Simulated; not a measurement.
# AlGaH (sextet): correlated methods under varied settings

What do other methods and options give for AlGaH (sextet) at this geometry, and how long do they take?

Program: an electronic-structure code, Gaussian basis. Level of theory: the settings change from run to run. These are calculated values, not measurements.

27 further runs of the same task are left out: 3 for a known fault of the program, 11 that didn't finish, 13 set aside as unsound or not needed. Runs told in other sessions of the task aren't counted.

### 1 The geometry

The geometry is a PBE0/def2-TZVP stationary point (not a proven minimum) of the parent state, kept for this charge and spin. No spin-orbit coupling is included. The filled d shell of Ga may be among the frozen orbitals whatever the setting's name suggests.

3 atoms, charge 0, spin multiplicity 6.

Atoms are counted from 1 here; the program's logs count them from 0.

Bond lengths: Al1–Ga2 2.308 Å, Ga2–H3 1.559 Å. Angles: Al1–Ga2–H3 180.0°.

Coordinates:

```xyz
3
charge 0, multiplicity 6
Al    0.0000    0.0000    2.0585
Ga    0.0000    0.0000   -0.2499
H     0.0000    0.0000   -1.8086
```

### 2 MRCISD+Q(relaxed)(5,7)/cc-pVDZ

Input file in.yaml:

```yaml
crystal:
  periodic: [false, false, false]
  atoms:
    - {symbol: Al, position_ang: [0.000000, 0.000000, 2.058500]}
    - {symbol: Ga, position_ang: [0.000000, 0.000000, -0.249900]}
    - {symbol: H, position_ang: [0.000000, 0.000000, -1.808600]}
basis:
  gaussian: {orbitals: cc-pVDZ}
magnetization: {spin_polarized: false, initial_magnetization: 5}
correlation: {method: fic_mrcisd_q_relaxed, electrons: outside_noble_gas, active_space: {window: {electrons: 5, orbitals: 7}, states: [{multiplicity: 6, weights: [1, 0.5]}]}}
```

Run with:

```bash
$ dft run in.yaml --threads 1 --pin off --events-out ev --progress --plain --max-ram 2393MiB
```

Output (excerpt; [...] marks lines left out):

```text
Functional definition: HF
  name "HF"
  cite "Fock, Z. Phys. 61, 126 (1930) doi:10.1007/BF01340294"
  parent pbe
[...]
947 factors; integrals over basis functions are off by at most 2.3e-7 eV
[...]
mean field -58925.22593995 eV, -2165.4621123407 hartree, gradient 4.8e-6 eV, S^2 8.750000; 6 other end points of the search recorded, 0 dependent functions left out
reference -58925.22593995 eV, -2165.4621123407 hartree; 25, 20 occupied and 25, 30 virtual orbitals, 947 factors
state -58925.30075325 eV, -2165.4648616786 hartree
state -58925.21559664 eV, -2165.4617322309 hartree
contracted CI cycle   1: correlation 0.00000000 eV, 0.0000000000 hartree, residual 8.45e0 eV
contracted CI cycle   2: correlation -1.85299673 eV, -0.0680963737 hartree, residual 1.74e0 eV
contracted CI cycle   3: correlation -1.97290807 eV, -0.0725030343 hartree, residual 7.76e-1 eV
contracted CI cycle   4: correlation -2.00241819 eV, -0.0735875113 hartree, residual 4.96e-1 eV
contracted CI cycle   5: correlation -2.01642032 eV, -0.0741020799 hartree, residual 3.07e-1 eV
contracted CI cycle   6: correlation -2.02017119 eV, -0.0742399220 hartree, residual 1.31e-1 eV
contracted CI cycle   7: correlation -2.02080146 eV, -0.0742630838 hartree, residual 4.86e-2 eV
contracted CI cycle   8: correlation -2.02088222 eV, -0.0742660517 hartree, residual 1.86e-2 eV
contracted CI cycle   9: correlation -2.02089332 eV, -0.0742664598 hartree, residual 5.75e-3 eV
contracted CI cycle  10: correlation -2.02089447 eV, -0.0742665018 hartree, residual 2.05e-3 eV
contracted CI cycle  11: correlation -2.02089461 eV, -0.0742665071 hartree, residual 7.32e-4 eV
state -58925.30075325 eV, -2165.4648616786 hartree; corrected -58927.54046433 eV, -2165.5471695427 hartree
contracted CI cycle   1: correlation -0.00000000 eV, -0.0000000000 hartree, residual 8.54e0 eV
contracted CI cycle   2: correlation -1.92134257 eV, -0.0706080373 hartree, residual 1.76e0 eV
contracted CI cycle   3: correlation -2.04438962 eV, -0.0751299326 hartree, residual 7.82e-1 eV
contracted CI cycle   4: correlation -2.07364872 eV, -0.0762051849 hartree, residual 4.89e-1 eV
contracted CI cycle   5: correlation -2.08769541 eV, -0.0767213912 hartree, residual 3.08e-1 eV
contracted CI cycle   6: correlation -2.09151804 eV, -0.0768618702 hartree, residual 1.32e-1 eV
contracted CI cycle   7: correlation -2.09216989 eV, -0.0768858255 hartree, residual 5.06e-2 eV
contracted CI cycle   8: correlation -2.09225825 eV, -0.0768890726 hartree, residual 1.95e-2 eV
contracted CI cycle   9: correlation -2.09227049 eV, -0.0768895224 hartree, residual 6.03e-3 eV
contracted CI cycle  10: correlation -2.09227173 eV, -0.0768895678 hartree, residual 2.11e-3 eV
contracted CI cycle  11: correlation -2.09227188 eV, -0.0768895733 hartree, residual 7.55e-4 eV
state -58925.21559664 eV, -2165.4617322309 hartree; corrected -58927.54165115 eV, -2165.5472131573 hartree
Total energy: -58927.54085994 eV, -2165.5471840809 hartree
```

Wall time 6 s (1 thread of Arm Neoverse V1, shared host).

From the report: 6 determinants; active occupations (of the averaged states) 1.00, 1.00, 0.99, 0.99, 0.67, 0.34, 0.01.

### 3 BCCD(T) on ROHF/def2-SVP

Input file in.yaml:

```yaml
crystal:
  periodic: [false, false, false]
  atoms:
    - {symbol: Al, position_ang: [0.000000, 0.000000, 2.058500]}
    - {symbol: Ga, position_ang: [0.000000, 0.000000, -0.249900]}
    - {symbol: H, position_ang: [0.000000, 0.000000, -1.808600]}
basis:
  gaussian: {orbitals: def2-SVP, fitting: {mean_field: def2-universal-jkfit}}
magnetization: {spin_polarized: false, initial_magnetization: 5}
correlation: {method: bccd_t, electrons: valence}
accuracy: high
scf: {lower_state_search: off}
```

The command is unchanged.

Output (excerpt; [...] marks lines left out):

```text
Functional definition: HF
  name "HF"
  cite "Fock, Z. Phys. 61, 126 (1930) doi:10.1007/BF01340294"
  parent pbe
[...]
412 factors; integrals over basis functions are off by at most 3.6e-1 eV
[...]
mean field -58917.11568055 eV, -2165.1640658049 hartree, gradient 1.5e-8 eV, S^2 8.750000; 0 other end points of the search recorded, 0 dependent functions left out
14 core orbitals not correlated: weight in the atoms' cores, before any rotation towards them, 1.000 or more for the frozen orbitals, at most 0.000 for the correlated occupied ones
reference -58917.11568055 eV, -2165.1640658049 hartree; 11, 6 occupied and 30, 35 virtual orbitals, 412 factors
second order -5.55308080 eV of doubles, -0.02945810 eV of singles
cycle   1  -5.32724528 eV  change    2.6e-1 eV  update   8.8e-2
[...]
cycle  25  -5.77013494 eV  change   1.3e-10 eV  update   1.0e-9
perturbative correction -0.27586676 eV, -0.0101379165 hartree
Total energy: -58923.16168225 eV, -2165.3862522691 hartree
Checks for a lower state left out: stability, starts, cluster_reference, orbital_swaps, neighbouring_geometries, increment
```

Wall time 3.1 s (1 thread of Arm Neoverse V1, shared host).

From the report: correlation -6.0460 eV; largest double amplitude 0.07.

### 4 CISDT/STO-3G

Input file in.yaml:

```yaml
crystal:
  periodic: [false, false, false]
  atoms:
    - {symbol: Al, position_ang: [0.000000, 0.000000, 2.058500]}
    - {symbol: Ga, position_ang: [0.000000, 0.000000, -0.249900]}
    - {symbol: H, position_ang: [0.000000, 0.000000, -1.808600]}
basis:
  gaussian: {orbitals: STO-3G}
magnetization: {spin_polarized: false, initial_magnetization: 5}
correlation: {active_space: {ras: {orbitals: [1, 5, 3], electrons: 7, max_holes: 3, max_particles: 3}, fixed_orbitals: true}}
accuracy: high
output: {forces: true}
```

The command is unchanged.

Output (excerpt; [...] marks lines left out):

```text
Functional definition: HF
  name "HF"
  cite "Fock, Z. Phys. 61, 126 (1930) doi:10.1007/BF01340294"
  parent pbe
[...]
394 factors; integrals over basis functions are off by at most 1.3e-8 eV
[...]
mean field -58243.87536547 eV, -2140.4229405642 hartree, gradient 6.7e-9 eV, S^2 8.750000; 18 other end points of the search recorded, 0 dependent functions left out
reference -58243.87536547 eV, -2140.4229405642 hartree; 25, 20 occupied and 3, 8 virtual orbitals, 394 factors
state -58244.30390135 eV, -2140.4386889676 hartree
[...]
Total energy: -58244.30390135 eV, -2140.4386889676 hartree
Atom 0 at     0.000000     0.000000     2.058500 Å, force    -0.000000     0.000000     2.209765 eV/Å
Atom 1 at     0.000000     0.000000    -0.249900 Å, force     0.000000     0.000000    -3.163579 eV/Å
Atom 2 at     0.000000     0.000000    -1.808600 Å, force     0.000000     0.000000     0.953814 eV/Å
Dipole moment:    -0.000000    -0.000000     0.835846 e Å
```

Run time: 2.6 s. Hardware: 1 thread of Arm Neoverse V1, shared host.

From the report: 178 determinants.

### 5 CISDT/6-31G

Input file in.yaml:

```yaml
crystal:
  periodic: [false, false, false]
  atoms:
    - {symbol: Al, position_ang: [0.000000, 0.000000, 2.058500]}
    - {symbol: Ga, position_ang: [0.000000, 0.000000, -0.249900]}
    - {symbol: H, position_ang: [0.000000, 0.000000, -1.808600]}
basis:
  gaussian: {orbitals: 6-31G}
magnetization: {spin_polarized: false, initial_magnetization: 5}
correlation: {active_space: {ras: {orbitals: [1, 5, 19], electrons: 7, max_holes: 3, max_particles: 3}, fixed_orbitals: true}}
output: {forces: true}
```

The command is unchanged.

Output (excerpt; [...] marks lines left out):

```text
Functional definition: HF
  name "HF"
  cite "Fock, Z. Phys. 61, 126 (1930) doi:10.1007/BF01340294"
  parent pbe
[...]
420 factors; integrals over basis functions are off by at most 5.8e-4 eV
[...]
mean field -58916.18794904 eV, -2165.1299723006 hartree, gradient 2.5e-6 eV, S^2 8.750000; 6 other end points of the search recorded, 0 dependent functions left out
reference -58916.18794904 eV, -2165.1299723006 hartree; 25, 20 occupied and 19, 24 virtual orbitals, 420 factors
state -58917.48170352 eV, -2165.1775169010 hartree
[...]
Total energy: -58917.48170352 eV, -2165.1775169010 hartree
Atom 0 at     0.000000     0.000000     2.058500 Å, force     0.000000     0.000000     3.476539 eV/Å
Atom 1 at     0.000000     0.000000    -0.249900 Å, force    -0.000000    -0.000000    -2.408508 eV/Å
Atom 2 at     0.000000     0.000000    -1.808600 Å, force    -0.000000    -0.000000    -1.068031 eV/Å
Dipole moment:    -0.000000     0.000000    -0.159071 e Å
```

Wall time 8 s (1 thread of Arm Neoverse V1, shared host).

From the report: 46,101 determinants.

### 6 NEVPT2(13,9)/STO-3G

Input file in.yaml:

```yaml
crystal:
  periodic: [false, false, false]
  atoms:
    - {symbol: Al, position_ang: [0.000000, 0.000000, 2.058500]}
    - {symbol: Ga, position_ang: [0.000000, 0.000000, -0.249900]}
    - {symbol: H, position_ang: [0.000000, 0.000000, -1.808600]}
basis:
  gaussian: {orbitals: STO-3G}
magnetization: {spin_polarized: false, initial_magnetization: 5}
correlation: {method: sc_nevpt2, electrons: all, active_space: {window: {electrons: 13, orbitals: 9}}}
scf: {lower_state_search: off}
```

The command is unchanged.

Output (excerpt; [...] marks lines left out):

```text
Functional definition: HF
  name "HF"
  cite "Fock, Z. Phys. 61, 126 (1930) doi:10.1007/BF01340294"
  parent pbe
[...]
277 factors; integrals over basis functions are off by at most 1.0e-4 eV
[...]
mean field -58243.87523943 eV, -2140.4229359324 hartree, gradient 2.4e-6 eV, S^2 8.750000; 0 other end points of the search recorded, 0 dependent functions left out
reference -58243.87523943 eV, -2140.4229359324 hartree; 25, 20 occupied and 3, 8 virtual orbitals, 277 factors
state -58243.89126534 eV, -2140.4235248738 hartree
state -58243.89126534 eV, -2140.4235248738 hartree; corrected -58244.63066443 eV, -2140.4506972894 hartree
WARN: 3 active orbitals are nearly empty or full. The corrections depend on them more than the energy does, and are more stable in an active space without them
Total energy: -58244.63066443 eV, -2140.4506972894 hartree
Checks for a lower state left out: stability, starts, cluster_reference, orbital_swaps, neighbouring_geometries, increment
```

It took 2.3 s on 1 thread of Arm Neoverse V1, shared host.

From the report: 66 determinants; active occupations 2.00, 2.00, 2.00, 2.00, 1.00, 1.00, 1.00, 1.00, 1.00. The report marks this result as in doubt.

### 7 CCSDT(Q)/B on UHF/STO-3G

Input file in.yaml:

```yaml
crystal:
  periodic: [false, false, false]
  atoms:
    - {symbol: Al, position_ang: [0.000000, 0.000000, 2.058500]}
    - {symbol: Ga, position_ang: [0.000000, 0.000000, -0.249900]}
    - {symbol: H, position_ang: [0.000000, 0.000000, -1.808600]}
basis:
  gaussian: {orbitals: STO-3G, point_charges: [{charge: -0.50, position_ang: [3.890, 0.907, -0.446]}]}
magnetization: {spin_polarized: true, initial_magnetization: 5}
correlation: {method: ccsdt_q_b, electrons: outside_noble_gas}
```

Launched as before.

Output (excerpt; [...] marks lines left out):

```text
Functional definition: HF
  name "HF"
  cite "Fock, Z. Phys. 61, 126 (1930) doi:10.1007/BF01340294"
  parent pbe
[...]
378 factors; integrals over basis functions are off by at most 4.0e-8 eV
[...]
mean field -58243.98523935 eV, -2140.4269783549 hartree, gradient 2.0e-12 eV, S^2 8.777387; 22 other end points of the search recorded, 0 dependent functions left out
determinant -58243.98523935 eV, -2140.4269783549 hartree, with singles and doubles -58244.41932124 eV, -2140.4429305700 hartree
determinant -58243.98514344 eV, -2140.4269748304 hartree, with singles and doubles -58244.41919865 eV, -2140.4429260652 hartree
determinant -58243.98483198 eV, -2140.4269633844 hartree, with singles and doubles -58244.41882574 eV, -2140.4429123609 hartree
determinant -58243.94037376 eV, -2140.4253295750 hartree, with singles and doubles -58244.37420936 eV, -2140.4412727393 hartree
[...]
determinant -58243.80775555 eV, -2140.4204559455 hartree, with singles and doubles -58244.31390837 eV, -2140.4390567188 hartree
determinant -58243.70768491 eV, -2140.4167784175 hartree, with singles and doubles -58244.12811682 eV, -2140.4322290050 hartree
determinant -58243.66085000 eV, -2140.4150572664 hartree, with singles and doubles -58244.08081881 eV, -2140.4304908354 hartree
19 core orbitals not correlated: weight in the atoms' cores, before any rotation towards them, 0.013 or more for the frozen orbitals, at most 0.010 for the correlated occupied ones
reference -58243.98523935 eV, -2140.4269783549 hartree; 6, 1 occupied and 3, 8 virtual orbitals, 378 factors
second order -0.25899331 eV of doubles, -0.00000000 eV of singles
cycle   1  -0.35102258 eV  change   -9.2e-2 eV  update   3.6e-2
[...]
cycle  11  -0.43976082 eV  change    1.2e-7 eV  update   5.7e-7
perturbative correction -0.00001389 eV, -0.0000005106 hartree
Total energy: -58244.42501406 eV, -2140.4431397776 hartree
```

Wall time 7 s (1 thread of Arm Neoverse V1, shared host).

From the report: ⟨S²⟩ of the determinant 8.777 (pure sextet: 8.75); correlation -0.4398 eV; T1 0.010; largest double amplitude 0.06.

### 8 HF (ROHF)/cc-pVDZ

Input file in.yaml:

```yaml
crystal:
  periodic: [false, false, false]
  atoms:
    - {symbol: Al, position_ang: [0.000000, 0.000000, 2.058500]}
    - {symbol: Ga, position_ang: [0.000000, 0.000000, -0.249900]}
    - {symbol: H, position_ang: [0.000000, 0.000000, -1.808600]}
basis:
  gaussian: {orbitals: cc-pVDZ}
magnetization: {spin_polarized: false, initial_magnetization: 5}
hamiltonian: {xc: hf}
output: {forces: true, orbitals: {seedname: orbitals}}
```

Same command.

Output (excerpt; [...] marks lines left out):

```text
Functional definition: HF
  name "HF"
  cite "Fock, Z. Phys. 61, 126 (1930) doi:10.1007/BF01340294"
  parent pbe
[...]
548 factors; integrals over basis functions are off by at most 1.0e-3 eV
[...]
mean field -58925.22583627 eV, -2165.4621085303 hartree, gradient 1.6e-5 eV, S^2 8.750000; 1 other end points of the search recorded, 0 dependent functions left out
[...]
reference -58925.22583627 eV, -2165.4621085303 hartree; 25, 20 occupied and 25, 30 virtual orbitals, 548 factors
Total energy: -58925.22583627 eV, -2165.4621085303 hartree
Atom 0 at     0.000000     0.000000     2.058500 Å, force     0.000000    -0.000000     3.452211 eV/Å
Atom 1 at     0.000000     0.000000    -0.249900 Å, force     0.000000     0.000000    -3.703523 eV/Å
Atom 2 at     0.000000     0.000000    -1.808600 Å, force     0.000000    -0.000000     0.251311 eV/Å
Dipole moment:     0.000000     0.000000     0.009549 e Å
```

It took 1.4 s on 1 thread of Arm Neoverse V1, shared host.

### 9 CCSD(T) on UHF/6-31G

Input file in.yaml:

```yaml
crystal:
  periodic: [false, false, false]
  atoms:
    - {symbol: Al, position_ang: [0.000000, 0.000000, 2.058500]}
    - {symbol: Ga, position_ang: [0.000000, 0.000000, -0.249900]}
    - {symbol: H, position_ang: [0.000000, 0.000000, -1.808600]}
basis:
  gaussian: {orbitals: 6-31G, point_charges: [{charge: 0.50, position_ang: [4.351, -0.385, 0.907]}]}
magnetization: {spin_polarized: true, initial_magnetization: 5}
correlation: {method: ccsd_t, electrons: outside_noble_gas}
accuracy: high
scf: {omitted_lower_state_checks: [cluster_reference]}
```

Same command.

Output (excerpt; [...] marks lines left out):

```text
Functional definition: HF
  name "HF"
  cite "Fock, Z. Phys. 61, 126 (1930) doi:10.1007/BF01340294"
  parent pbe
[...]
748 factors; integrals over basis functions are off by at most 6.8e-9 eV
[...]
mean field -58916.29681396 eV, -2165.1339730128 hartree, gradient 2.9e-8 eV, S^2 8.755661; 7 other end points of the search recorded, 0 dependent functions left out
19 core orbitals not correlated: weight in the atoms' cores, before any rotation towards them, 0.992 or more for the frozen orbitals, at most 0.004 for the correlated occupied ones
reference -58916.29681396 eV, -2165.1339730128 hartree; 6, 1 occupied and 19, 24 virtual orbitals, 748 factors
second order -0.78009468 eV of doubles, -0.00000000 eV of singles
cycle   1  -1.02591632 eV  change   -2.5e-1 eV  update   6.2e-2
[...]
cycle  30  -1.26124578 eV  change   1.2e-11 eV  update  7.8e-10
perturbative correction -0.03231144 eV, -0.0011874235 hartree
Total energy: -58917.59037118 eV, -2165.1815103636 hartree
Checks for a lower state left out: cluster_reference
```

It took 2.4 s on 1 thread of Arm Neoverse V1, shared host.

From the report: ⟨S²⟩ of the determinant 8.756 (pure sextet: 8.75); correlation -1.2936 eV; T1 0.040; largest double amplitude 0.07.

### 10 CISD/cc-pVDZ

Input file in.yaml:

```yaml
crystal:
  periodic: [false, false, false]
  atoms:
    - {symbol: Al, position_ang: [0.000000, 0.000000, 2.058500]}
    - {symbol: Ga, position_ang: [0.000000, 0.000000, -0.249900]}
    - {symbol: H, position_ang: [0.000000, 0.000000, -1.808600]}
basis:
  gaussian: {orbitals: cc-pVDZ, point_charges: [{charge: -1.00, position_ang: [4.224, -0.563, 0.826]}]}
magnetization: {spin_polarized: false, initial_magnetization: 5}
correlation: {active_space: {ras: {orbitals: [1, 5, 25], electrons: 7, max_holes: 2, max_particles: 2}, fixed_orbitals: true}}
accuracy: high
output: {forces: true}
```

Launched as before.

Output (excerpt; [...] marks lines left out):

```text
Functional definition: HF
  name "HF"
  cite "Fock, Z. Phys. 61, 126 (1930) doi:10.1007/BF01340294"
  parent pbe
[...]
982 factors; integrals over basis functions are off by at most 4.4e-9 eV
[...]
mean field -58925.49408107 eV, -2165.4719663449 hartree, gradient 8.5e-8 eV, S^2 8.750000; 6 other end points of the search recorded, 0 dependent functions left out
reference -58925.49408107 eV, -2165.4719663449 hartree; 25, 20 occupied and 25, 30 virtual orbitals, 982 factors
state -58927.58572781 eV, -2165.5488329448 hartree
[...]
Total energy: -58927.58572781 eV, -2165.5488329448 hartree
Atom 0 at     0.000000     0.000000     2.058500 Å, force     0.064685    -0.008622     2.999892 eV/Å
Atom 1 at     0.000000     0.000000    -0.249900 Å, force     0.107718    -0.014357    -2.454755 eV/Å
Atom 2 at     0.000000     0.000000    -1.808600 Å, force     0.003794    -0.000506    -0.534207 eV/Å
Dipole moment:     0.338714    -0.045146    -0.087156 e Å
```

Wall time 6.5 s (1 thread of Arm Neoverse V1, shared host).

From the report: 31,681 determinants.

### 11 The runs in one table

Where basis and cores are those of an earlier FCI/cc-pVDZ run (-58927.4946 eV), and the records show the same count of frozen orbitals and kind of state, the miss against it is given; a blank cell means that this couldn't be shown. † marks a result that the program doubts.

```
                                                  level         correlated  functions  energy (eV)  from FCI (meV)   time
MRCISD+Q(relaxed)(5,7)/cc-pVDZ (mean of several states)  outside noble gas         50  -58927.5409                    6 s
                               BCCD(T) on ROHF/def2-SVP            valence         55  -58923.1617                  3.1 s
                                           CISDT/STO-3G  outside noble gas         28  -58244.3039                  2.6 s
                                            CISDT/6-31G  outside noble gas         44  -58917.4817                    8 s
                                  NEVPT2(13,9)/STO-3G †                all         28  -58244.6307                  2.3 s
       CCSDT(Q)/B on UHF/STO-3G (beside a point charge)  outside noble gas         28  -58244.4250                    7 s
                                      HF (ROHF)/cc-pVDZ                            50  -58925.2258          2268.8  1.4 s
           CCSD(T) on UHF/6-31G (beside a point charge)  outside noble gas         44  -58917.5904                  2.4 s
                   CISD/cc-pVDZ (beside a point charge)  outside noble gas         50  -58927.5857                  6.5 s
```

### 12 Summary of results

```
quantity                     value
    runs                         9
quickest  HF (ROHF)/cc-pVDZ, 1.4 s
 slowest          CISDT/6-31G, 8 s
```

**Reading.** Total energies in different bases, with other cores or another treatment of relativity can't be set against each other. «valence» and «outside noble gas» are the program's key words; the logs give how many orbitals each freezes, and for Ga to Kr the 3d shell needn't follow the word's plain sense. CISDT/6-31G took 6 times as long as HF (ROHF)/cc-pVDZ; the jobs differ in more than the method. Hartree-Fock, CASSCF and CASCI lack dynamic correlation by design.
